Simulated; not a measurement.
# Ga2AsP: response to strain, displacements and fields

This session takes Ga2AsP and sets out to get the zone-centre modes, read the electric field gradients at the nuclei and compute the elastic constants.

Program: an electronic-structure code. Level of theory: DFT PBE, scalar-relativistic, plane waves, PAW. These are calculated values, not measurements.

3 further runs of the same task are left out: 3 set aside as unsound or not needed.

## Step 1: The system as given

Symmetry: R3m, No. 160, trigonal system. Conventional cell: a = 3.976 Å, b = 3.976 Å, c = 19.494 Å, α = 90.00°, β = 90.00°, γ = 120.00°. Ga (site symmetry 3m) is surrounded by 3 P at 2.42 Å and 1 As at 2.48 Å. Around Ga (site symmetry 3m) lie 1 P at 2.39 Å and 3 As at 2.45 Å. P (site symmetry 3m) is surrounded by 4 Ga at 2.39 to 2.42 Å. As (site symmetry 3m) is surrounded by 4 Ga at 2.45 to 2.48 Å.

As a file:

```
Ga P As
1.0
     1.98817    1.14787    6.49788
    -1.98817    1.14787    6.49788
     0.00000   -2.29574    6.49788
Ga P As
2 1 1
Direct
  0.99747 0.99747 0.99747
  0.50262 0.50262 0.50262
  0.62504 0.62504 0.62504
  0.12487 0.12487 0.12487
```

It goes back to an entry of the Materials Project, which need not be the stable form.

It is the result of an earlier relaxation at this level (volume 22.24 Å³/atom; gap on the mesh: 0.73 eV).

## Step 2: Phonons at the zone centre

Input file input.yaml:

```yaml
crystal:
  lattice:
    - [1.9881713561, 1.1478712676, 6.4978757276]
    - [-1.9881713561, 1.1478712676, 6.4978757276]
    - [0.0, -2.2957425353, 6.4978757275]
  atoms:
    - { symbol: Ga, position: [0.9974704826, 0.9974704826, 0.9974704826] }
    - { symbol: Ga, position: [0.5026246891, 0.5026246891, 0.5026246891] }
    - { symbol: P, position: [0.6250362283, 0.6250362283, 0.6250362283] }
    - { symbol: As, position: [0.12486859, 0.12486859, 0.12486859] }
basis:
  ecutwfc: 420
kpoints:
  mp_grid: { grid: [12, 12, 12] }
hamiltonian:
  xc: pbe
scf:
  occupations: { method: fixed }
output:
  eigenvalues: true
phonons:
  method: dfpt
  dielectric: true
  rigid_motions: translations
  raman: true
  eigenvectors: true
```

Launch:

```
> dft run input.yaml --threads 2 --pin off --max-ram 7168MiB --backend cpu --events-out ev --progress --plain --runs-dir out
```

Standard output:

```text
Warning: RAYON_NUM_THREADS=2 ignored (pool sized by the plan → 2); use --threads N
Engine: dft, x86_64-unknown-linux-gnu
Pseudopotentials: kind: paw
Pseudopotential: Ga, paw, valence charge 13, recommended cutoff 420 eV (normal), Ga.paw
Pseudopotential: P, paw, valence charge 5, recommended cutoff 420 eV (normal), P.paw
Pseudopotential: As, paw, valence charge 15, recommended cutoff 420 eV (normal), As.paw
Functional definition: PBE
  parameter kappa = 0.804
  parameter beta = 0.06672455060314922
  exchange = pbe_x(kappa = kappa, mu = beta*pi^2/3)
  correlation = pbe_c(beta = beta)
Crystal: 4 atoms, lattice volume = 88.975 Å³
Basis set: ecut = 420 eV, 1755 PW (Γ), exchange–correlation on 96×96×96 points (8 copies of the dense FFT grid, shifted against one another)
Bands: 28, of which v1, the nominal top of the filled ones, is band 23 counted from 1 (22 counted from 0)
Symmetry: 6 space group operations
k-points: 476 of 1728 (irreducible under 2 space group operations, time reversal used)
Non-local potential: Ga, projectors of the file, l = 0: 2, l = 1: 2, l = 2: 3, l = 3: 1
Non-local potential: P, projectors of the file, l = 0: 2, l = 1: 2, l = 2: 2
Non-local potential: As, projectors of the file, l = 0: 2, l = 1: 2, l = 2: 3, l = 3: 1
PAW form: soft (Blöchl's): semilocal exchange-correlation on the pseudo side does not see the compensation charge
PAW one-centre angular grid: Ga, 590 points (default); XC on 64 Gauss nodes
PAW one-centre angular grid: P, 110 points (default); XC on 64 Gauss nodes
PAW one-centre angular grid: As, 590 points (default); XC on 64 Gauss nodes
Initial density: superposition of atomic densities (neutral atoms: chi_scale 0, normalization atom), corrected by the library's trained network
Initial wavefunctions: pseudopotential atomic-orbital guess
Functional: x = pbe(κ = 0.804, μ = 0.2195149727645171), c = pbe(β = 0.06672455060314922)
SCF iter   1: F=—  HF=-13179.380235 eV  |F-HF|=—  |Δ(HF+E_count)|=         —  Δρ=1.68e-3  dr2=4.49e-3  ethr=1.77e-3  ⟨swp⟩=5.0  Hψ=49229  notcnv=0  defer=1291
preconditioner: auto → Resta (q_TF=auto, 2.444 Å⁻¹)  ε∞=3.8  [insulator: Δε(μ)=0.728 eV  Ē_g=14.134 eV  n_scr=28 (ndim 8)  ℏωp=23.6 eV  f_vac=0.051  ε∞_Penn≈3.8]
SCF iter   2: F=—  HF=-13179.377472 eV  |F-HF|=—  |Δ(HF+E_count)|=   2.76e-3  Δρ=1.03e-3  dr2=1.20e-3  ethr=9.76e-6  ⟨swp⟩=2.9  Hψ=27254  notcnv=0  defer=1428
SCF iter   3: F=—  HF=-13179.377374 eV  |F-HF|=—  |Δ(HF+E_count)|=   9.76e-5  Δρ=4.62e-4  dr2=3.36e-4  ethr=2.60e-6  ⟨swp⟩=2.0  Hψ=22425  notcnv=0  defer=1419
SCF iter   4: F=—  HF=-13179.377438 eV  |F-HF|=—  |Δ(HF+E_count)|=   6.32e-5  Δρ=1.81e-4  dr2=4.07e-5  ethr=7.30e-7  ⟨swp⟩=2.0  Hψ=17472  notcnv=0  defer=1398
SCF iter   5: F=—  HF=-13179.377476 eV  |F-HF|=—  |Δ(HF+E_count)|=   3.83e-5  Δρ=4.39e-5  dr2=2.27e-6  ethr=8.84e-8  ⟨swp⟩=2.0  Hψ=21423  notcnv=0  defer=1319
SCF iter   6: F=—  HF=-13179.377487 eV  |F-HF|=—  |Δ(HF+E_count)|=   1.11e-5  Δρ=9.14e-6  dr2=9.55e-8  ethr=4.93e-9  ⟨swp⟩=2.3  Hψ=21930  notcnv=0  defer=1280
SCF iter   7: F=—  HF=-13179.377487 eV  |F-HF|=—  |Δ(HF+E_count)|=   1.83e-7  Δρ=3.96e-6  dr2=1.68e-8  ethr=2.08e-10  ⟨swp⟩=3.0  Hψ=22978  notcnv=0  defer=1280
SCF iter   8: F=—  HF=-13179.377487 eV  |F-HF|=—  |Δ(HF+E_count)|=  6.44e-10  Δρ=1.93e-6  dr2=2.03e-9  ethr=3.64e-11  ⟨swp⟩=2.0  Hψ=21439  notcnv=0  defer=1280
SCF iter   9: F=—  HF=-13179.377487 eV  |F-HF|=—  |Δ(HF+E_count)|=  2.55e-11  Δρ=5.76e-7  dr2=2.42e-10  ethr=4.41e-12  ⟨swp⟩=2.0  Hψ=21420  notcnv=0  defer=1280
SCF iter  10: F=-13179.377487 eV  HF=-13179.377487 eV  |F-HF|=7.28e-12  |Δ(HF+E_count)|=  4.47e-10  Δρ=1.18e-7  dr2=1.96e-11  ethr=1.00e-12  ⟨swp⟩=13.4  Hψ=90763  notcnv=0
SCF 1 converged in 10 iterations: F = -13179.377487 eV  dr2 = 1.96e-11
NSCF: frozen V_eff on 5 k-points
DFPT response loops at Γ: preconditioner auto → Resta (q_TF=auto, 2.444 Å⁻¹)  ε∞=9.1 (no band partly filled); β = 1.00, the filter's whole step (`scf.mixing.beta` (0.50) is not read by the response loops at its default; to damp them type it under 1.00, their step now; it binds the ground state too); Broyden in place of MSR1
```

Wall time 41 min (2 threads of Intel Xeon at 2.50GHz (Skylake/Cascade Lake), shared host).

It was stopped at the time limit.

## Step 3: Electric field gradients at the nuclei

Edit input.yaml of step 2 so:

```diff
@@ -19,8 +19,12 @@
 output:
+  forces: true
+  stress: true
   eigenvalues: true
-phonons:
-  method: dfpt
-  dielectric: true
-  rigid_motions: translations
-  raman: true
-  eigenvectors: true
+  efg: {}
+  polarization: {}
+checkpoint:
+  read: start.run
+  write: ck
+  compress: false
+  write_wavefunctions: false
+  write_every: 100000
```

Launch:

```
> dft run input.yaml --threads 2 --pin off --max-ram 7168MiB --backend cpu --events-out ev --progress --plain --runs-dir out
```

Standard output:

```text
Warning: RAYON_NUM_THREADS=2 ignored (pool sized by the plan → 2); use --threads N
basis.fft_grid_basis auto: the FFT boxes are laid along the combinations [[1, 0, -1], [0, 1, -1], [0, 0, 1]] of the cell's own vectors, 3.976, 3.976 and 6.892 Å long. The dense box has 27×27×48 points. Along the cell's own vectors, as sized, it would have 48×48×48, 3.16 times as many. Of the 6 symmetry operations that the crystal satisfies within crystal.symmetry.tolerance (time reversal apart; of a slab, those that keep its plane) the dense box along the cell's own vectors carries 6, and the one as laid loses 4 of those. basis.fft_grid_basis: typed keeps the cell's own vectors: state it where this run's energies or levels are differenced outside the engine with another run's, or held beside a run that keeps those vectors.
[... 10 set-up lines as earlier in the session ...]
Crystal: 4 atoms, lattice volume = 88.975 Å³
Basis set: ecut = 420 eV, 1755 PW (Γ), FFT grids on a1−a3, a2−a3, a3, exchange–correlation on 54×54×96 points (8 copies of the dense FFT grid, shifted against one another)
Bands: 28, of which v1, the nominal top of the filled ones, is band 23 counted from 1 (22 counted from 0)
[... 1 set-up line as earlier in the session ...]
Space group: R3m (ITA 160), of the structure as read, at distance tolerance 4.5e-5 Å
k-points: 189 of 1728 (time reversal used)
[... 7 set-up lines as earlier in the session ...]
Initial density: read from a saved state, or passed on in memory by an earlier SCF of this step, an earlier step, the calling program or the single point that the run made first
Stability of the state it starts from, as read at its close in the unpolarized treatment: not read negative (Ritz values of 1 − χ₀K, real part plus size of imaginary part, from 0.96 to 4.5, by its mixing steps under the symmetry group of the SCF that read it)
[... 2 set-up lines as earlier in the session ...]
iter 1 solved again at ethr=3.03e-7 eV; its pass at ethr=3.10e-3 eV (dr2=1.39e-4 eV) is discarded
SCF iter   1: F=—  HF=-13179.377487 eV  |F-HF|=—  |Δ(HF+E_count)|=         —  Δρ=2.10e-6  dr2=1.85e-9  ethr=3.03e-7  ⟨swp⟩=3.0  Hψ=31868  notcnv=0  defer=567
eigensolver tolerance schedule: the retry pair's looser diagonalisation over-reported the residual by 75528.17 of it (diagonalisation noise at an unbounded share of the residual, at the tolerance the schedule requests for it); recorded, not acted on — ethr = c·dr2/N_el stays at c = 1.0e-1
preconditioner: auto → Resta (q_TF=auto, 2.444 Å⁻¹)  ε∞=3.8  [insulator: Δε(μ)=0.728 eV  Ē_g=14.125 eV  n_scr=28 (ndim 8)  ℏωp=23.6 eV  f_vac=0.042  ε∞_Penn≈3.8]
SCF iter   2: F=—  HF=-13179.377487 eV  |F-HF|=—  |Δ(HF+E_count)|=   4.34e-8  Δρ=1.81e-6  dr2=1.50e-9  ethr=4.01e-12  ⟨swp⟩=11.4  Hψ=30792  notcnv=0
SCF iter   3: F=-13179.377487 eV  HF=-13179.377487 eV  |F-HF|=7.59e-10  |Δ(HF+E_count)|=   1.33e-9  Δρ=9.10e-7  dr2=3.54e-10  ethr=3.25e-12  ⟨swp⟩=2.0  Hψ=14417  notcnv=0
SCF 1 converged in 3 iterations: F = -13179.377487 eV  dr2 = 3.54e-10
NSCF: frozen V_eff on 191 k-points
SCF converged after 3 iterations
Free energy (F): -13179.377487 eV
Harris-Foulkes:  -13179.377487 eV  (|F-HF|=7.59e-10)
Internal energy: -13179.377487 eV  (E = F + TS)
E sigma→0 (E₀):  -13179.377487 eV
Fermi energy:    7.265810 eV
--- Per-component energies (eV) ---
  E_band       = -391.417054
  E_kinetic    = 403.449271
  E_local      = -6457.587866  (includes V_loc(G=0)·N_el)
  E_nonlocal   = 213.008890
  E_hartree    = 3152.007281
  E_xc         = -278.084172
  E_vxc        = -254.974137  (∫ρ·V_xc dr)
  E_paw        = -6383.025158  (= ΣΔE_a)
  E_vpaw       = -599.326122  (= ΣTr[D̂ρ^β])
  E_aug_tail   = -0.000181  (compensation charges beyond the density's cutoff)
  E_ewald      = -3829.145552
  E_smearing   = -0.000000  (= −TS)
  E_closure    = 0.000000  (closes the sum)
  Σ components = -13179.377487   (vs F -13179.377487, Δ=0.00e0)
--- Forces (eV/Å), atoms counted from 1 ---
  atom   1  Ga     0.00000000     0.00000000    -0.00036897
  atom   2  Ga     0.00000000    -0.00000000     0.00076161
  atom   3  P      0.00000000    -0.00000000     0.00023374
  atom   4  As     0.00000000     0.00000000    -0.00062699
  max |Σ_I F_I| component: 6.15e-7 eV/Å
--- Stress (GPa, compression-positive) ---
        0.000407       0.000000       0.000000
        0.000000       0.000407      -0.000000
        0.000000      -0.000000       0.000744
  P = ⅓ Tr σ = 0.0005 GPa (0.005 kbar)
--- PAW observables at the nuclei: V_zz in 10²¹ V/m², potentials from the cell's mean, atoms counted from 1 ---
  atom   1  Ga V_zz =    +0.489036   η = 0.0000   by run symmetry: allowed
            electrostatic potential = -4129.901996 V   contact ρ = none
  atom   2  Ga V_zz =    -0.521718   η = 0.0000   by run symmetry: allowed
            electrostatic potential = -4130.101314 V   contact ρ = none
  atom   3  P  V_zz =    -0.697116   η = 0.0000   by run symmetry: allowed
            electrostatic potential = -1494.136259 V   contact ρ = none
  atom   4  As V_zz =    +1.689166   η = 0.0000   by run symmetry: allowed
            electrostatic potential = -4513.863807 V   contact ρ = none
--- Band table (eV; the first three rows and the last of 189) ---
  k-point 0: bands = ["-27.7100", "-27.7068", "-27.7068", "-27.6980", "-27.6980", "-7.5526", "-7.4995", "-7.4995", "-7.4357", "-7.4357", "-7.3814", "-7.3387", "-7.3387", "-7.2708", "-7.2708", "-5.1695", "-3.3590", "0.7401", "6.0127", "6.0127", "7.1475", "7.2658", "7.2658", "7.9938", "8.4100", "10.9330", "10.9330", "11.0141"]
  k-point 1: bands = ["-27.7100", "-27.7069", "-27.7068", "-27.6980", "-27.6979", "-7.5526", "-7.5018", "-7.4976", "-7.4366", "-7.4353", "-7.3812", "-7.3405", "-7.3368", "-7.2720", "-7.2708", "-5.0945", "-3.3086", "0.7849", "5.4261", "5.9188", "6.3112", "7.0132", "7.0805", "8.7032", "9.0375", "10.8324", "11.1921", "11.2510"]
  k-point 2: bands = ["-27.7099", "-27.7069", "-27.7067", "-27.6980", "-27.6977", "-7.5535", "-7.5069", "-7.4925", "-7.4390", "-7.4339", "-7.3829", "-7.3428", "-7.3320", "-7.2750", "-7.2706", "-4.8742", "-3.1663", "0.8953", "4.4285", "5.0423", "5.6889", "6.6327", "6.6601", "9.4039", "9.7468", "10.6793", "11.6491", "11.8179"]
  k-point 188: bands = ["-27.7100", "-27.7068", "-27.7068", "-27.6980", "-27.6980", "-7.5472", "-7.4984", "-7.4984", "-7.4344", "-7.4344", "-7.3912", "-7.3407", "-7.3407", "-7.2714", "-7.2714", "-4.5983", "-4.3320", "3.0897", "3.3834", "6.2322", "6.2322", "6.8487", "6.8487", "8.6073", "9.0809", "11.5760", "11.5760", "12.0505"]
--- Formal polarisation (Berry phase): one branch of a lattice of values; only differences between neighbouring runs are physical ---
  axis  mesh            electronic          ionic      p = total  spread (rad)  least overlap  resolved gap  δp at fixed H ≤   (phases in cycles; p mod 1; gap in eV; gap and δp judge the states as solved, not the mesh's step, its correction or the SCF's stop)
  b1    12×12×12       -0.24966254    24.49944722    24.24978468      0.241692         0.8213        0.7279           1.3e-5
  b2    12×12×12       -0.24966254    24.49944722    24.24978468      0.241692         0.8213        0.7279           1.3e-5
  b3    12×12×12       -0.24966254    24.49944722    24.24978468      0.241692         0.8213        0.7279           1.3e-5
  quantum along a1:   0.07745409 e/Å² =   124.095129 µC/cm²
  quantum along a2:   0.07745409 e/Å² =   124.095129 µC/cm²
  quantum along a3:   0.07745409 e/Å² =   124.095129 µC/cm²
  P = ( -0.00000000,  -0.00000000,   5.31289085) e/Å² = (   -0.000000,    -0.000000,  8512.189573) µC/cm²  (mod the quanta)
```

It took 2.9 min on 2 threads of Intel Xeon at 2.50GHz (Skylake/Cascade Lake), shared host; peak memory 1.7 GiB.

Field gradients at the distinct sites:

```csv
atom,V_zz (10²¹ V/m²),η
Ga1,0.489,0.00
Ga2,-0.522,0.00
P3,-0.697,0.00
As4,1.69,0.00
```

The formal polarisation in the log is one branch of a lattice of values; only its changes along a path mean something physical.

(Continued in part 2 of 2.)
